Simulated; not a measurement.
# GeRh2: a trial structure relaxed, part 3 of 4

Aim: relax GeRh2 from this start, structure reported for this formula (Pnma, No. 62), and see where it ends.

DFT PBE, scalar-relativistic, plane waves, PAW.

## (4) Relaxing cell and atoms

Contents of input.yaml:

```yaml
crystal:
  lattice:
    - [5.5449010553, 0.0, 0.0]
    - [0.0, 4.0410092642, 0.0]
    - [0.0, 0.0, 7.6340400501]
  atoms:
    - { symbol: Ge, position: [0.2863266149, 0.75, 0.605186971] }
    - { symbol: Ge, position: [0.7136733851, 0.25, 0.394813029] }
    - { symbol: Ge, position: [0.2136733851, 0.25, 0.105186971] }
    - { symbol: Ge, position: [0.7863266149, 0.75, 0.894813029] }
    - { symbol: Rh, position: [0.9682371212, 0.75, 0.2047870968] }
    - { symbol: Rh, position: [0.0317628788, 0.25, 0.7952129032] }
    - { symbol: Rh, position: [0.5317628788, 0.25, 0.7047870968] }
    - { symbol: Rh, position: [0.4682371212, 0.75, 0.2952129032] }
    - { symbol: Rh, position: [0.8386370337, 0.75, 0.5686256226] }
    - { symbol: Rh, position: [0.1613629663, 0.25, 0.4313743774] }
    - { symbol: Rh, position: [0.6613629663, 0.25, 0.0686256226] }
    - { symbol: Rh, position: [0.3386370337, 0.75, 0.9313743774] }
basis:
  ecutwfc: 420
kpoints:
  mp_grid: { grid: [8, 10, 6] }
hamiltonian:
  xc: pbe
scf:
  occupations: { method: gaussian, width: 0.1 }
output:
  forces: true
  stress: true
  eigenvalues: true
relax:
  adjacent_minimum: "off"
  f_tol: 0.01
  max_steps: 80
  cell: { stress_tol: 0.05 }
```

Run with:

```bash
> dft run input.yaml --threads 4 --pin off --max-ram 10240MiB --backend cpu --events-out ev --progress --plain --runs-dir out
```

The log of the run:

```text
Warning: RAYON_NUM_THREADS=4 ignored (pool sized by the plan → 4); use --threads N
[... 9 set-up lines as earlier in the session ...]
Crystal: 12 atoms, lattice volume = 171.056 Å³
Basis set: ecut = 420 eV, 3387 PW (Γ), exchange–correlation on 80×60×108 points (8 copies of the dense FFT grid, shifted against one another)
Bands: 116, of which v1, the nominal top of the filled ones, is band 96 counted from 1 (95 counted from 0)
[... 1 set-up line as earlier in the session ...]
Space group: Pnma (ITA 62), of the structure as read, at distance tolerance 5.6e-5 Å
k-points: 120 of 480
[... 8 set-up lines as earlier in the session ...]
SCF iter   1: F=—  HF=-68408.482466 eV  |F-HF|=—  |Δ(HF+E_count)|=         —  Δρ=5.41e-3  dr2=1.41e-2  ethr=1.77e-3  ⟨swp⟩=5.1  Hψ=43583  notcnv=0  defer=613
preconditioner: auto → Kerker (q_TF=auto, 2.781 Å⁻¹)  [metal: Δε(μ)=0.010 eV  Ē_g=14.253 eV  σ=0.100 eV  W_gap=0.06  n_scr=60 (ndim 8)  ℏωp=32.1 eV  f_vac=0.000  D(μ)=10.58/eV (n_scr^D=104)]
SCF iter   2: F=—  HF=-68408.491951 eV  |F-HF|=—  |Δ(HF+E_count)|=   9.48e-3  Δρ=2.95e-3  dr2=4.93e-3  ethr=7.35e-6  ⟨swp⟩=1.9  Hψ=20112  notcnv=0  defer=639
SCF iter   3: F=—  HF=-68408.493918 eV  |F-HF|=—  |Δ(HF+E_count)|=   1.97e-3  Δρ=4.63e-4  dr2=1.76e-4  ethr=2.57e-6  ⟨swp⟩=2.0  Hψ=17643  notcnv=0  defer=639
SCF iter   4: F=—  HF=-68408.493938 eV  |F-HF|=—  |Δ(HF+E_count)|=   2.05e-5  Δρ=1.53e-4  dr2=2.67e-5  ethr=9.16e-8  ⟨swp⟩=2.2  Hψ=19338  notcnv=0  defer=639
SCF iter   5: F=—  HF=-68408.493901 eV  |F-HF|=—  |Δ(HF+E_count)|=   3.76e-5  Δρ=5.13e-5  dr2=2.90e-6  ethr=1.39e-8  ⟨swp⟩=2.0  Hψ=20013  notcnv=0  defer=639
SCF iter   6: F=—  HF=-68408.493898 eV  |F-HF|=—  |Δ(HF+E_count)|=   2.54e-6  Δρ=2.49e-5  dr2=8.47e-7  ethr=1.51e-9  ⟨swp⟩=2.2  Hψ=17823  notcnv=0  defer=639
SCF iter   7: F=-68408.493898 eV  HF=-68408.493898 eV  |F-HF|=2.25e-8  |Δ(HF+E_count)|=   5.23e-8  Δρ=5.12e-6  dr2=5.18e-8  ethr=5.21e-11  ⟨swp⟩=7.8  Hψ=58973  notcnv=0
SCF 1 converged in 7 iterations: F = -68408.493898 eV  dr2 = 5.18e-8
relax step   1: F+E_penalty+E_count = -68408.49389814 eV  Δ(F+E_penalty+E_count) = +0.000e0 eV  max|allowed force component| = 5.225e-2 eV/Å  Δτ_max = 0.0000 Å  P = +0.024 GPa  Ω = 171.056 Å³  (7 SCF iters, dr2 threshold 1.00e-7 eV, accepted)
Crystal: 12 atoms, lattice volume = 171.105 Å³
Basis set: ecut = 420 eV, 3383 PW (Γ), exchange–correlation on 80×60×108 points (8 copies of the dense FFT grid, shifted against one another)
[... 2 set-up lines as earlier in the session ...]
iter 1 solved again at ethr=9.47e-7 eV; its pass at ethr=3.10e-3 eV (dr2=1.82e-3 eV) is discarded
SCF iter   1: F=—  HF=-68408.497140 eV  |F-HF|=—  |Δ(HF+E_count)|=         —  Δρ=1.94e-3  dr2=1.65e-3  ethr=9.47e-7  ⟨swp⟩=2.3  Hψ=55693  notcnv=0
preconditioner: auto → Kerker (q_TF=auto, 2.781 Å⁻¹)  [metal: Δε(μ)=0.003 eV  Ē_g=14.247 eV  σ=0.100 eV  W_gap=0.02  n_scr=60 (ndim 8)  ℏωp=32.1 eV  f_vac=0.000  D(μ)=10.95/eV (n_scr^D=108)]
SCF iter   2: F=—  HF=-68408.496931 eV  |F-HF|=—  |Δ(HF+E_count)|=   2.08e-4  Δρ=1.01e-3  dr2=5.28e-4  ethr=8.60e-7  ⟨swp⟩=1.0  Hψ=13920  notcnv=0
SCF iter   3: F=—  HF=-68408.496846 eV  |F-HF|=—  |Δ(HF+E_count)|=   8.55e-5  Δρ=1.42e-4  dr2=2.91e-5  ethr=2.75e-7  ⟨swp⟩=2.0  Hψ=18120  notcnv=0
SCF iter   4: F=—  HF=-68408.496803 eV  |F-HF|=—  |Δ(HF+E_count)|=   4.27e-5  Δρ=3.53e-5  dr2=2.09e-6  ethr=1.52e-8  ⟨swp⟩=2.3  Hψ=21590  notcnv=0
SCF iter   5: F=—  HF=-68408.496803 eV  |F-HF|=—  |Δ(HF+E_count)|=   2.12e-7  Δρ=1.68e-5  dr2=5.45e-7  ethr=1.09e-9  ⟨swp⟩=2.5  Hψ=21365  notcnv=0
SCF iter   6: F=-68408.496802 eV  HF=-68408.496803 eV  |F-HF|=9.82e-8  |Δ(HF+E_count)|=   3.20e-7  Δρ=6.16e-6  dr2=9.94e-8  ethr=1.66e-10  ⟨swp⟩=3.7  Hψ=38099  notcnv=0
SCF 2 converged in 6 iterations: F = -68408.496802 eV  dr2 = 9.94e-8
relax step   2: F+E_penalty+E_count = -68408.49680243 eV  Δ(F+E_penalty+E_count) = -2.904e-3 eV  max|allowed force component| = 1.846e-2 eV/Å  Δτ_max = 0.0104 Å  P = -0.052 GPa  Ω = 171.105 Å³  energy of the carried Pulay correction = -2.872e-5 eV  (6 SCF iters, dr2 threshold 3.19e-7 eV, accepted)
Crystal: 12 atoms, lattice volume = 170.977 Å³
iter 1 solved again at ethr=1.93e-7 eV; its pass at ethr=3.10e-3 eV (dr2=3.72e-4 eV) is discarded
SCF iter   1: F=—  HF=-68408.497551 eV  |F-HF|=—  |Δ(HF+E_count)|=         —  Δρ=7.09e-4  dr2=3.04e-4  ethr=1.93e-7  ⟨swp⟩=2.7  Hψ=52665  notcnv=0
preconditioner: auto → Kerker (q_TF=auto, 2.782 Å⁻¹)  [metal: Δε(μ)=0.006 eV  Ē_g=14.250 eV  σ=0.100 eV  W_gap=0.04  n_scr=60 (ndim 8)  ℏωp=32.1 eV  f_vac=0.000  D(μ)=11.01/eV (n_scr^D=116)]
SCF iter   2: F=—  HF=-68408.497513 eV  |F-HF|=—  |Δ(HF+E_count)|=   3.76e-5  Δρ=3.75e-4  dr2=9.84e-5  ethr=1.58e-7  ⟨swp⟩=1.0  Hψ=13920  notcnv=0
SCF iter   3: F=—  HF=-68408.497449 eV  |F-HF|=—  |Δ(HF+E_count)|=   6.42e-5  Δρ=5.35e-5  dr2=3.07e-6  ethr=5.12e-8  ⟨swp⟩=2.3  Hψ=20047  notcnv=0
SCF iter   4: F=—  HF=-68408.497448 eV  |F-HF|=—  |Δ(HF+E_count)|=   4.74e-7  Δρ=1.11e-5  dr2=1.36e-7  ethr=1.60e-9  ⟨swp⟩=2.9  Hψ=24187  notcnv=0
iter 5 did not close the SCF: its close was put off for the readings that it lacked (scf_convergence_deferred on its scf_iter line)
SCF iter   5: F=-68408.497448 eV  HF=-68408.497448 eV  |F-HF|=2.35e-8  |Δ(HF+E_count)|=  5.82e-11  Δρ=4.72e-6  dr2=3.16e-8  ethr=7.10e-11  ⟨swp⟩=2.2  Hψ=22143  notcnv=0
SCF iter   6: F=-68408.497448 eV  HF=-68408.497448 eV  |F-HF|=1.08e-8  |Δ(HF+E_count)|=   2.79e-9  Δρ=1.63e-6  dr2=4.29e-9  ethr=1.65e-11  ⟨swp⟩=2.0  Hψ=40930  notcnv=0
SCF 3 converged in 6 iterations: F = -68408.497448 eV  dr2 = 4.29e-9
relax step   3: F+E_penalty+E_count = -68408.49744830 eV  Δ(F+E_penalty+E_count) = -6.459e-4 eV  max|allowed force component| = 1.104e-2 eV/Å  Δτ_max = 0.0040 Å  P = +0.056 GPa  Ω = 170.977 Å³  energy of the carried Pulay correction = +4.606e-5 eV  (6 SCF iters, dr2 threshold 1.34e-7 eV, accepted)
[... 11 lines left out ...]
relax step   4: F+E_penalty+E_count = -68408.49726079 eV  Δ(F+E_penalty+E_count) = +1.875e-4 eV  max|allowed force component| = 1.277e-2 eV/Å  Δτ_max = 0.0069 Å  P = -0.198 GPa  Ω = 171.129 Å³  energy of the carried Pulay correction = -4.256e-5 eV  (7 SCF iters, dr2 threshold 2.86e-8 eV, rejected (line search))
[... 12 lines left out ...]
relax step   5: F+E_penalty+E_count = -68408.49755806 eV  Δ(F+E_penalty+E_count) = -1.098e-4 eV  max|allowed force component| = 1.184e-3 eV/Å  Δτ_max = 0.0033 Å  P = +0.017 GPa  Ω = 170.985 Å³  energy of the carried Pulay correction = +4.178e-5 eV  (8 SCF iters, accepted)
[... 1 set-up line as earlier in the session ...]
iter 1 solved again at ethr=1.32e-7 eV; its pass at ethr=3.10e-3 eV (dr2=2.53e-4 eV) is discarded
SCF iter   1: F=—  HF=-68408.497304 eV  |F-HF|=—  |Δ(HF+E_count)|=         —  Δρ=2.41e-4  dr2=2.09e-6  ethr=1.32e-7  ⟨swp⟩=3.0  Hψ=77222  notcnv=0
preconditioner: auto → Kerker (q_TF=auto, 2.782 Å⁻¹)  [metal: Δε(μ)=0.005 eV  Ē_g=14.249 eV  σ=0.100 eV  W_gap=0.03  n_scr=60 (ndim 8)  ℏωp=32.1 eV  f_vac=0.000  D(μ)=11.00/eV (n_scr^D=116)]
SCF iter   2: F=—  HF=-68408.497441 eV  |F-HF|=—  |Δ(HF+E_count)|=   1.37e-4  Δρ=1.23e-4  dr2=5.37e-7  ethr=1.09e-9  ⟨swp⟩=2.5  Hψ=21505  notcnv=0
SCF iter   3: F=—  HF=-68408.497503 eV  |F-HF|=—  |Δ(HF+E_count)|=   6.19e-5  Δρ=1.12e-6  dr2=4.19e-10  ethr=2.80e-10  ⟨swp⟩=1.0  Hψ=13920  notcnv=0
iter 4 did not close the SCF: its close was put off for the readings that it lacked (scf_convergence_deferred on its scf_iter line)
SCF iter   4: F=-68408.497503 eV  HF=-68408.497503 eV  |F-HF|=1.46e-11  |Δ(HF+E_count)|=   1.44e-9  Δρ=1.92e-7  dr2=2.28e-11  ethr=1.00e-12  ⟨swp⟩=2.2  Hψ=24664  notcnv=0
iter 5 did not close the SCF: its close was put off for the readings that it lacked (scf_convergence_deferred on its scf_iter line)
SCF iter   5: F=-68408.497503 eV  HF=-68408.497503 eV  |F-HF|=2.91e-11  |Δ(HF+E_count)|=    0.00e0  Δρ=7.97e-8  dr2=5.67e-12  ethr=1.00e-12  ⟨swp⟩=1.0  Hψ=13920  notcnv=0
iter 6 did not close the SCF: its close was put off for the readings that it lacked (scf_convergence_deferred on its scf_iter line)
SCF iter   6: F=-68408.497503 eV  HF=-68408.497503 eV  |F-HF|=1.46e-11  |Δ(HF+E_count)|=    0.00e0  Δρ=3.35e-8  dr2=9.85e-13  ethr=1.00e-12  ⟨swp⟩=1.0  Hψ=13920  notcnv=0
iter 7 did not close the SCF: its close was put off for the readings that it lacked (scf_convergence_deferred on its scf_iter line)
SCF iter   7: F=-68408.497503 eV  HF=-68408.497503 eV  |F-HF|=2.91e-11  |Δ(HF+E_count)|=  2.91e-11  Δρ=6.00e-9  dr2=7.51e-14  ethr=1.00e-12  ⟨swp⟩=1.0  Hψ=13920  notcnv=0
SCF iter   8: F=-68408.497503 eV  HF=-68408.497503 eV  |F-HF|=2.91e-11  |Δ(HF+E_count)|=    0.00e0  Δρ=1.69e-9  dr2=2.52e-15  ethr=1.00e-12  ⟨swp⟩=1.0  Hψ=28320  notcnv=0
SCF 6 converged in 8 iterations: F = -68408.497503 eV  dr2 = 2.52e-15
relax step   6: F+E_penalty+E_count = -68408.49750272 eV  Δ(F+E_penalty+E_count) = +5.534e-5 eV  max|allowed force component| = 1.180e-3 eV/Å  Δτ_max = 0.0000 Å  P = +0.018 GPa  Ω = 170.985 Å³  stress off target by 2.32e-2 GPa  SCF on the basis re-selected at this cell (its energy is not comparable with the rows above)  (8 SCF iters)
basis re-selected at this cell: Δ(F+E_penalty+E_count) = +5.534e-5 eV, ΔP = +0.000 GPa vs the last step (what re-selecting the basis moved, of the pressure what is left beyond the Pulay correction that the steps carried, after the strain that the cell walked since its last selection, with what the two solves' SCF thresholds leave and, on support functions, any second-order correction that the steps lacked; it is no measure of the basis error at this ecutwfc). This SCF's stress stands 2.32e-2 GPa from its target on what of the cell is left free (relax.cell.stress_tol is 5.00e-2 GPa) and its largest allowed force component is 1.18e-3 eV/Å (relax.f_tol is 1.00e-2 eV/Å): within both
SCF converged after 8 iterations
Free energy (F): -68408.497503 eV
Harris-Foulkes:  -68408.497503 eV  (|F-HF|=2.91e-11)
Internal energy: -68408.442489 eV  (E = F + TS)
E sigma→0 (E₀):  -68408.469996 eV
Entropy (-TS):   -0.055014 eV (-4.584 meV/atom)
Fermi energy:    19.285260 eV
--- Per-component energies (eV) ---
  E_band       = -1049.287220
  E_kinetic    = 5055.543937
  E_local      = -20769.814507  (includes V_loc(G=0)·N_el)
  E_nonlocal   = 4528.778907
  E_hartree    = 8037.211004
  E_xc         = -2082.371316
  E_vxc        = -2494.087853  (∫ρ·V_xc dr)
  E_paw        = -36789.744754  (= ΣΔE_a)
  E_vpaw       = -3444.137958  (= ΣTr[D̂ρ^β])
  E_aug_tail   = 0.008246  (compensation charges beyond the density's cutoff)
  E_ewald      = -26388.054006
  E_smearing   = -0.055014  (= −TS)
  E_closure    = -0.000000  (closes the sum)
  Σ components = -68408.497503   (vs F -68408.497503, Δ=0.00e0)
--- Forces (eV/Å), atoms counted from 1 ---
  atom   1  Ge     0.00033810    -0.00000000     0.00025868
  atom   2  Ge    -0.00033810     0.00000000    -0.00025868
  atom   3  Ge    -0.00033810     0.00000000     0.00025868
  atom   4  Ge     0.00033810    -0.00000000    -0.00025868
  atom   5  Rh     0.00026662    -0.00000000     0.00117963
  atom   6  Rh    -0.00026662    -0.00000000    -0.00117963
  atom   7  Rh    -0.00026662     0.00000000     0.00117963
  atom   8  Rh     0.00026662    -0.00000000    -0.00117963
  atom   9  Rh     0.00070807     0.00000000     0.00020211
  atom  10  Rh    -0.00070807     0.00000000    -0.00020211
  atom  11  Rh    -0.00070807     0.00000000     0.00020211
  atom  12  Rh     0.00070807     0.00000000    -0.00020211
  max |Σ_I F_I| component: 2.43e-17 eV/Å
--- Stress (GPa, compression-positive) ---
        0.012285       0.000000       0.000000
        0.000000       0.023215       0.000000
        0.000000       0.000000       0.017218
  P = ⅓ Tr σ = 0.0176 GPa (0.176 kbar)
--- Band table (eV; the first three rows and the last of 120) ---
  k-point 0: bands = ["-59.0041", "-58.9947", "-58.9834", "-58.9808", "-58.9332", "-58.9267", "-58.9175", "-58.9172", "-27.0717", "-27.0355", "-27.0187", "-27.0084", "-26.9953", "-26.9697", "-26.9695", "-26.9663", "-26.9616", "-26.9209", "-26.8911", "-26.8841", "-26.8697", "-26.8551", "-26.8516", "-26.8349", "-26.8069", "-26.8030", "-26.7884", "-26.7870", "-26.7862", "-26.7536", "-26.7515", "-26.7503", "-5.2955", "-5.2951", "-5.2922", "-5.2915", "-5.2861", "-5.2842", "-5.2838", "-5.2826", "-5.2782", "-5.2739", "-5.2702", "-5.2700", "-5.2569", "-5.2547", "-5.2538", "-5.2513", "-5.2489", "-5.2433", "-5.2418", "-5.2413", "7.7605", "9.5330", "9.5407", "10.3827", "13.2588", "13.6407", "13.9735", "13.9925", "14.2566", "14.6863", "14.7401", "14.8590", "14.8769", "14.9499", "15.0433", "15.1244", "15.6032", "15.7251", "15.7982", "15.9464", "16.0764", "16.2137", "16.6239", "16.7296", "17.0829", "17.1935", "17.2009", "17.2931", "17.3611", "17.7002", "17.7070", "17.7172", "17.7399", "17.8708", "18.0006", "18.1634", "18.2524", "18.2632", "18.3464", "18.4139", "18.5594", "18.8059", "18.9444", "19.2636", "19.4014", "19.4033", "19.9678", "20.2616", "20.4386", "21.7575", "22.4401", "22.9042", "23.0823", "23.4705", "23.9115", "23.9896", "24.2800", "24.9460", "25.5374", "25.7010", "25.8866", "26.8677", "27.8364", "28.2260"]
  k-point 1: bands = ["-59.0035", "-58.9955", "-58.9830", "-58.9809", "-58.9327", "-58.9271", "-58.9175", "-58.9172", "-27.0691", "-27.0332", "-27.0197", "-27.0160", "-26.9977", "-26.9845", "-26.9634", "-26.9593", "-26.9460", "-26.9229", "-26.8977", "-26.8874", "-26.8651", "-26.8549", "-26.8520", "-26.8376", "-26.8061", "-26.8017", "-26.7891", "-26.7843", "-26.7827", "-26.7589", "-26.7514", "-26.7503", "-5.2955", "-5.2952", "-5.2922", "-5.2916", "-5.2858", "-5.2841", "-5.2839", "-5.2827", "-5.2778", "-5.2741", "-5.2702", "-5.2700", "-5.2567", "-5.2548", "-5.2536", "-5.2515", "-5.2486", "-5.2437", "-5.2418", "-5.2414", "7.8291", "9.1506", "9.8452", "10.3670", "13.3506", "13.7218", "13.9623", "14.0195", "14.2339", "14.5995", "14.6840", "14.7611", "14.7923", "15.0284", "15.1340", "15.1482", "15.6111", "15.7195", "15.7219", "15.7431", "16.2574", "16.4755", "16.5328", "16.6893", "16.9123", "16.9573", "17.2838", "17.3487", "17.3956", "17.5531", "17.6780", "17.7059", "17.7637", "17.9912", "18.0054", "18.2105", "18.2405", "18.3366", "18.4204", "18.5326", "18.6637", "18.7253", "19.0627", "19.0733", "19.4004", "19.7625", "19.7729", "20.2359", "20.7255", "21.6711", "21.8745", "22.9896", "23.0305", "23.1345", "23.9450", "24.3205", "24.4448", "24.9165", "25.4583", "25.8139", "25.8216", "27.2302", "27.9440", "28.1347"]
  k-point 2: bands = ["-59.0021", "-58.9975", "-58.9823", "-58.9812", "-58.9314", "-58.9282", "-58.9174", "-58.9172", "-27.0616", "-27.0345", "-27.0264", "-27.0150", "-27.0037", "-27.0012", "-26.9533", "-26.9425", "-26.9294", "-26.9276", "-26.9107", "-26.8968", "-26.8579", "-26.8544", "-26.8528", "-26.8439", "-26.8006", "-26.7983", "-26.7912", "-26.7832", "-26.7741", "-26.7656", "-26.7540", "-26.7522", "-5.2955", "-5.2953", "-5.2922", "-5.2919", "-5.2852", "-5.2841", "-5.2838", "-5.2830", "-5.2769", "-5.2748", "-5.2701", "-5.2700", "-5.2563", "-5.2552", "-5.2532", "-5.2520", "-5.2476", "-5.2448", "-5.2417", "-5.2415", "8.0288", "8.7319", "10.0676", "10.3158", "13.5582", "13.9208", "13.9619", "14.1026", "14.1797", "14.4205", "14.4247", "14.5734", "14.9261", "15.1086", "15.1535", "15.2060", "15.6245", "15.6340", "15.6411", "15.7050", "16.2932", "16.3749", "16.5442", "16.5464", "16.8629", "17.0926", "17.1998", "17.2517", "17.3662", "17.5665", "17.6167", "17.6940", "17.9249", "18.0122", "18.1088", "18.1606", "18.3846", "18.4175", "18.4540", "18.5982", "18.7342", "18.8451", "19.1111", "19.3347", "19.3729", "19.4263", "20.1658", "20.3993", "20.7696", "21.2424", "21.8511", "22.1195", "22.9132", "23.0659", "24.3355", "24.6073", "24.6966", "24.8372", "25.2310", "25.5728", "26.3130", "27.8232", "27.9276", "27.9633"]
  k-point 119: bands = ["-58.9881", "-58.9881", "-58.9881", "-58.9881", "-58.9261", "-58.9261", "-58.9261", "-58.9261", "-27.0325", "-27.0325", "-27.0325", "-27.0325", "-26.9891", "-26.9891", "-26.9891", "-26.9891", "-26.9245", "-26.9245", "-26.9245", "-26.9245", "-26.8318", "-26.8318", "-26.8318", "-26.8318", "-26.7950", "-26.7950", "-26.7950", "-26.7950", "-26.7661", "-26.7661", "-26.7661", "-26.7661", "-5.2912", "-5.2912", "-5.2912", "-5.2912", "-5.2800", "-5.2800", "-5.2800", "-5.2800", "-5.2753", "-5.2753", "-5.2753", "-5.2753", "-5.2576", "-5.2576", "-5.2576", "-5.2576", "-5.2411", "-5.2411", "-5.2411", "-5.2411", "9.9253", "9.9253", "9.9253", "9.9253", "13.2674", "13.2674", "13.2674", "13.2674", "14.9577", "14.9577", "14.9577", "14.9577", "15.3115", "15.3115", "15.3115", "15.3115", "15.8858", "15.8858", "15.8858", "15.8858", "16.1219", "16.1219", "16.1219", "16.1219", "16.6541", "16.6541", "16.6541", "16.6541", "17.3037", "17.3037", "17.3037", "17.3037", "17.8210", "17.8210", "17.8210", "17.8210", "18.1573", "18.1573", "18.1573", "18.1573", "18.4559", "18.4559", "18.4559", "18.4559", "19.7667", "19.7667", "19.7667", "19.7667", "21.5570", "21.5570", "21.5570", "21.5570", "22.9549", "22.9549", "22.9549", "22.9549", "25.6863", "25.6863", "25.6863", "25.6863", "27.7798", "27.7798", "27.7798", "27.7798"]
--- Relaxed structure (5 steps of the walk, 4 accepted, 1 SCFs on fresh bases) ---
  F+E_penalty+E_count = -68408.49750272 eV   max|allowed force component| = 1.180e-3 eV/Å   (the final SCF, on the basis selected at the relaxed cell)
  cell:  # Å, volume = 170.9846 Å³
    - [5.5171169468395895, 0.0, 0.0]
    - [0.0, 4.049940690634161, 0.0]
    - [0.0, 0.0, 7.652373229505917]
  atoms:
    - { symbol: Ge, position: [0.2870998533584899, 0.75, 0.6042351370406279] }
    - { symbol: Ge, position: [0.7129001466415101, 0.25, 0.3957648629593719] }
    - { symbol: Ge, position: [0.21290014664151014, 0.25, 0.10423513704062808] }
    - { symbol: Ge, position: [0.7870998533584899, 0.75, 0.8957648629593721] }
    - { symbol: Rh, position: [0.9703791664359344, 0.75, 0.2049435861847904] }
    - { symbol: Rh, position: [0.029620833564065776, 0.25, 0.7950564138152096] }
    - { symbol: Rh, position: [0.5296208335640659, 0.25, 0.7049435861847905] }
    - { symbol: Rh, position: [0.4703791664359342, 0.75, 0.29505641381520975] }
    - { symbol: Rh, position: [0.8373982937708973, 0.75, 0.5696350652957634] }
    - { symbol: Rh, position: [0.162601706229103, 0.25, 0.4303649347042367] }
    - { symbol: Rh, position: [0.662601706229103, 0.25, 0.06963506529576335] }
    - { symbol: Rh, position: [0.337398293770897, 0.75, 0.9303649347042368] }
```

It took 5 min on 4 threads of Intel Xeon Platinum 8488C (Sapphire Rapids), shared host; peak memory 1.9 GiB.

The steps of the relaxation:

| step | E - E(step 1) (eV/cell) | largest force component (eV/Å) | pressure (GPa) | volume (Å³) |
| --- | --- | --- | --- | --- |
| 1 | 0.0000 | 0.0523 | 0.02 | 171.06 |
| 2 | -0.0029 | 0.0185 | -0.05 | 171.10 |
| 3 | -0.0035 | 0.0110 | 0.06 | 170.98 |
| 4 | -0.0034 | 0.0128 | -0.20 | 171.13 |
| 5 | -0.0037 | 0.0012 | 0.02 | 170.98 |
| 6 | -0.0036 | 0.0012 | 0.02 | 170.98 |

Step 1 is the start. Step 6 repeats the geometry before it on a plane-wave basis chosen anew for that cell, so its energy need not be comparable with the rows above. Step 4 was tried and not accepted.

|  | before | after | change |
| --- | --- | --- | --- |
| a (Å) | 5.545 | 5.517 | -0.5 % |
| b (Å) | 4.041 | 4.050 | +0.2 % |
| c (Å) | 7.634 | 7.652 | +0.2 % |
| volume (Å³/atom) | 14.25 | 14.25 | 0.0 % |
| shortest distance (Å) | 2.498 | 2.495 | -0.1 % |
| space group (0.01 Å) | Pnma | Pnma | same |

The run keeps the 8 symmetry operations of the start, so it could not have lowered the symmetry.

[end of part 3 of 4]
